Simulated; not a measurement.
# C: a line through a two-coordinate scan, part 2 of 2

One line of a two-coordinate grid on C (P6_3/mmc, No. 194; 4 atoms in the cell): c/a of the conventional cell is varied, at volume per atom = 5.709 Å³.

DFT PBE, scalar-relativistic, plane waves, PAW. The steps go on from the part before.

## Step 7: Point (5.709 Å³, 1.768)

A COD entry behind a cell of this session may itself be a prediction, so a difference from it is no test against experiment.

The input, input.yaml:

```yaml
crystal:
  lattice:
    - [2.4613799859, 0.0, 0.0]
    - [-1.2306899929, 2.1316175961, 0.0]
    - [0.0, 0.0, 4.352704367]
  atoms:
    - { symbol: C, position: [0.3333333333, 0.6666666667, 0.0627322709] }
    - { symbol: C, position: [0.6666666667, 0.3333333333, 0.5627322709] }
    - { symbol: C, position: [0.3333333333, 0.6666666667, 0.4372677291] }
    - { symbol: C, position: [0.6666666667, 0.3333333333, 0.9372677291] }
basis:
  ecutwfc: 520.0
kpoints:
  mp_grid: { grid: [12, 12, 6] }
hamiltonian:
  xc: pbe
scf:
  occupations: { method: gaussian, width: 0.05 }
output:
  forces: true
  stress: true
  eigenvalues: true
relax:
  adjacent_minimum: "off"
  f_tol: 0.01
  max_steps: 30
```

Launch:

```
$ dft run input.yaml --threads 1 --pin off --max-ram 2048MiB --backend cpu --events-out ev --progress --plain --runs-dir out
```

What it wrote, cut to the lines that bear on the results:

```text
Warning: output.stress: scf.convergence.dr2_threshold = 1e-7 eV (the SCF's general default) is looser than the 4e-10 eV advised for a printed stress (1e-10 eV for each atom of the cell: 4). What an SCF threshold leaves in a stress goes as its square root, and in the free energy as the [...]
Warning: RAYON_NUM_THREADS=1 ignored (pool sized by the plan → 1); use --threads N
[...]
Pseudopotentials: kind: paw
Pseudopotential: C, paw, valence charge 4, recommended cutoff 420 eV (normal), C.paw
Functional definition: PBE
[...]
Crystal: 4 atoms, lattice volume = 22.837 Å³
Basis set: ecut = 520 eV, 623 PW (Γ), exchange–correlation on 40×40×72 points (8 copies of the dense FFT grid, shifted against one another)
Bands: 12, of which v1, the nominal top of the filled ones, is band 8 counted from 1 (7 counted from 0)
Symmetry: 24 space group operations
Space group: P63/mmc (ITA 194), of the structure as read, at distance tolerance 2.8e-5 Å
k-points: 76 of 864
[...]
--- Forces (eV/Å), atoms counted from 1 ---
  atom   1  C      0.00000000    -0.00000000    -0.00059447
  atom   2  C     -0.00000000     0.00000000    -0.00059447
  atom   3  C      0.00000000    -0.00000000     0.00059447
  atom   4  C     -0.00000000     0.00000000     0.00059447
[...]
--- Stress (GPa, compression-positive) ---
       26.308485       0.000000       0.000000
        0.000000      26.308485       0.000000
        0.000000       0.000000     -46.164773
  P = ⅓ Tr σ = 2.1507 GPa (21.507 kbar)
--- Band table (eV; the first three rows and the last of 76) ---
  k-point 0: bands = ["-8.2429", "-3.5402", "-0.0403", "10.9753", "10.9753", "12.9503", "13.4123", "13.4123", "17.0181", "19.1799", "19.1799", "22.9677"]
[...]
--- Relaxed structure (4 steps of the walk, 4 accepted, 0 SCFs on fresh bases) ---
  F+E_penalty+E_count = -1002.93329047 eV   max|allowed force component| = 5.945e-4 eV/Å
  atoms:
    - { symbol: C, position: [0.3333333333333333, 0.6666666666666666, 0.06217998613453189] }
    - { symbol: C, position: [0.6666666666666667, 0.3333333333333333, 0.5621799861345318] }
    - { symbol: C, position: [0.3333333333333333, 0.6666666666666666, 0.43782001386546804] }
    - { symbol: C, position: [0.6666666666666667, 0.3333333333333333, 0.9378200138654679] }
```

Run time: 8.2 s. Hardware: 1 thread of Intel Xeon Platinum 8175M at 2.50GHz (Skylake/Cascade Lake), shared host; peak memory 0.38 GiB.

Relaxation path:

| step | E - E(step 1) (eV/cell) | largest force component (eV/Å) |
| --- | --- | --- |
| 1 | 0.0000 | 0.1424 |
| 2 | -0.0005 | 0.0803 |
| 3 | -0.0007 | 0.0006 |
| 4 | -0.0007 | 0.0006 |

Step 1 is the start.

On the map this point reads 53 meV/atom.

## Step 8: Grid point (5.709 Å³, 1.879)

input.yaml: that of step 7 with these lines changed.

```diff
@@ -2,5 +2,5 @@
   lattice:
-    - [2.4613799859, 0.0, 0.0]
-    - [-1.2306899929, 2.1316175961, 0.0]
-    - [0.0, 0.0, 4.352704367]
+    - [2.4121070257, 0.0, 0.0]
+    - [-1.2060535128, 2.0889459609, 0.0]
+    - [0.0, 0.0, 4.5323491012]
   atoms:
```

Launch:

```
$ dft run input.yaml --threads 1 --pin off --max-ram 2048MiB --backend cpu --events-out ev --progress --plain --runs-dir out
```

What it wrote, cut to the lines that bear on the results:

```text
Warning: output.stress: scf.convergence.dr2_threshold = 1e-7 eV (the SCF's general default) is looser than the 4e-10 eV advised for a printed stress (1e-10 eV for each atom of the cell: 4). What an SCF threshold leaves in a stress goes as its square root, and in the free energy as the [...]
Warning: RAYON_NUM_THREADS=1 ignored (pool sized by the plan → 1); use --threads N
[...]
[... 3 set-up lines as earlier in the session ...]
[...]
Crystal: 4 atoms, lattice volume = 22.837 Å³
Basis set: ecut = 520 eV, 647 PW (Γ), exchange–correlation on 36×36×72 points (8 copies of the dense FFT grid, shifted against one another)
Bands: 12, of which v1, the nominal top of the filled ones, is band 8 counted from 1 (7 counted from 0)
[... 2 set-up lines as earlier in the session ...]
k-points: 76 of 864
[...]
--- Forces (eV/Å), atoms counted from 1 ---
  atom   1  C      0.00000000    -0.00000000     0.00596496
  atom   2  C     -0.00000000     0.00000000     0.00596496
  atom   3  C      0.00000000    -0.00000000    -0.00596496
  atom   4  C     -0.00000000     0.00000000    -0.00596496
[...]
--- Stress (GPa, compression-positive) ---
       54.992320      -0.000000      -0.000000
       -0.000000      54.992320       0.000000
       -0.000000       0.000000     -78.913932
  P = ⅓ Tr σ = 10.3569 GPa (103.569 kbar)
--- Band table (eV; the first three rows and the last of 76) ---
  k-point 0: bands = ["-8.3360", "-4.4268", "0.1082", "11.4460", "11.4460", "12.9330", "13.2900", "13.2900", "15.0273", "19.9657", "19.9657", "22.9973"]
[...]
--- Relaxed structure (5 steps of the walk, 5 accepted, 0 SCFs on fresh bases) ---
  F+E_penalty+E_count = -1002.33200836 eV   max|allowed force component| = 5.965e-3 eV/Å
  atoms:
    - { symbol: C, position: [0.3333333333333333, 0.6666666666666667, 0.05997995212930347] }
    - { symbol: C, position: [0.6666666666666666, 0.33333333333333337, 0.5599799521293035] }
    - { symbol: C, position: [0.3333333333333333, 0.6666666666666667, 0.4400200478706966] }
    - { symbol: C, position: [0.6666666666666666, 0.33333333333333337, 0.9400200478706965] }
```

It took 9 s on 1 thread of Intel Xeon Platinum 8175M at 2.50GHz (Skylake/Cascade Lake), shared host; peak memory 0.37 GiB.

Relaxation path:

| step | energy from step 1 (eV/cell) | largest force component (eV/Å) |
| --- | --- | --- |
| 1 | 0.0000 | 0.6000 |
| 2 | -0.0088 | 0.3716 |
| 3 | -0.0146 | 0.0172 |
| 4 | -0.0146 | 0.0172 |
| 5 | -0.0146 | 0.0060 |

Step 1 is the start.

On the map this point reads 204 meV/atom.

## Step 9: Grid point (5.709 Å³, 1.996)

input.yaml: that of step 8 with these lines changed.

```diff
@@ -2,5 +2,5 @@
   lattice:
-    - [2.4121070257, 0.0, 0.0]
-    - [-1.2060535128, 2.0889459609, 0.0]
-    - [0.0, 0.0, 4.5323491012]
+    - [2.3638272171, 0.0, 0.0]
+    - [-1.1819136086, 2.0471344202, 0.0]
+    - [0.0, 0.0, 4.719381039]
   atoms:
```

Launch:

```
$ dft run input.yaml --threads 1 --pin off --max-ram 2048MiB --backend cpu --events-out ev --progress --plain --runs-dir out
```

What it wrote, cut to the lines that bear on the results:

```text
[...]
relax step   5: F+E_penalty+E_count = -1001.41969836 eV  Δ(F+E_penalty+E_count) = -5.835e-5 eV  max|allowed force component| = 8.706e-3 eV/Å  Δτ_max = 0.0013 Å  (6 SCF iters, accepted)
SCF converged after 6 iterations
Free energy (F): -1001.419698 eV
[...]
E sigma→0 (E₀):  -1001.419641 eV
Entropy (-TS):   -0.000114 eV (-0.028 meV/atom)
Fermi energy:    13.121926 eV
[...]
--- Forces (eV/Å), atoms counted from 1 ---
  atom   1  C      0.00000000    -0.00000000     0.00870628
  atom   2  C      0.00000000     0.00000000     0.00870628
  atom   3  C      0.00000000    -0.00000000    -0.00870628
  atom   4  C      0.00000000     0.00000000    -0.00870628
[...]
--- Stress (GPa, compression-positive) ---
       86.934791       0.000000       0.000000
        0.000000      86.934791       0.000000
        0.000000       0.000000     -91.417314
  P = ⅓ Tr σ = 27.4841 GPa (274.841 kbar)
--- Band table (eV; the first three rows and the last of 76) ---
  k-point 0: bands = ["-8.5375", "-5.3862", "0.3140", "11.7179", "11.7179", "12.8780", "13.0074", "13.0074", "13.1171", "20.7972", "20.7972", "23.0586"]
[...]
--- Relaxed structure (5 steps of the walk, 5 accepted, 0 SCFs on fresh bases) ---
  F+E_penalty+E_count = -1001.41969836 eV   max|allowed force component| = 8.706e-3 eV/Å
  atoms:
    - { symbol: C, position: [0.33333333333333337, 0.6666666666666667, 0.055359930962654014] }
    - { symbol: C, position: [0.6666666666666665, 0.3333333333333333, 0.5553599309626539] }
    - { symbol: C, position: [0.33333333333333337, 0.6666666666666667, 0.44464006903734604] }
    - { symbol: C, position: [0.6666666666666665, 0.3333333333333333, 0.9446400690373459] }
```

Run time: 9 s. Hardware: 1 thread of Intel Xeon Platinum 8175M at 2.50GHz (Skylake/Cascade Lake), shared host; peak memory 0.37 GiB.

That is 432 meV/atom from the zero.

## Step 10: Results

What follows sums up all 2 parts.

```
c/a of the conventional cell  step  energy (meV/atom)  slope (meV/atom per unit)  pressure (GPa)  band gap on the k-mesh (eV)
                       1.387     3                538                      −4368            18.6                         1.57
                       1.474     4                234                      −2678             8.8                         2.62
                       1.566     5                 57                      −1218             2.4                         3.49
                       1.664     6                  0                          0             0.0                         3.36
                       1.768     7                 53                        974             2.2                         3.38
                       1.879     8                204                       1693            10.4                         1.74
                       1.996     9                432                       2122            27.5                         0.00
```

Energies count from the relaxed crystal. Slopes come from the forces (and the stress, where the cell changes), not from differences of energies.

**Reading.** Along the line the energy is lowest at 1.664, 0 meV/atom from the zero. A fit to energies and slopes at the lowest point and its two neighbours puts the minimum at 1.6644, with a curvature of about 11000 meV/atom per (unit)². The highest point computed, at 1.387, lies 538 meV/atom above the lowest. The gap on the mesh reads zero on part of the line; semilocal functionals close small gaps early. This is one cut through a surface in two coordinates; it holds the lowest point sampled, which need not be a minimum. The gap on the mesh closes on part of the grid.

Counted by bands, a gap of 0.04 eV stays open on the mesh in one run that reads as metallic: the smearing reaches across it.
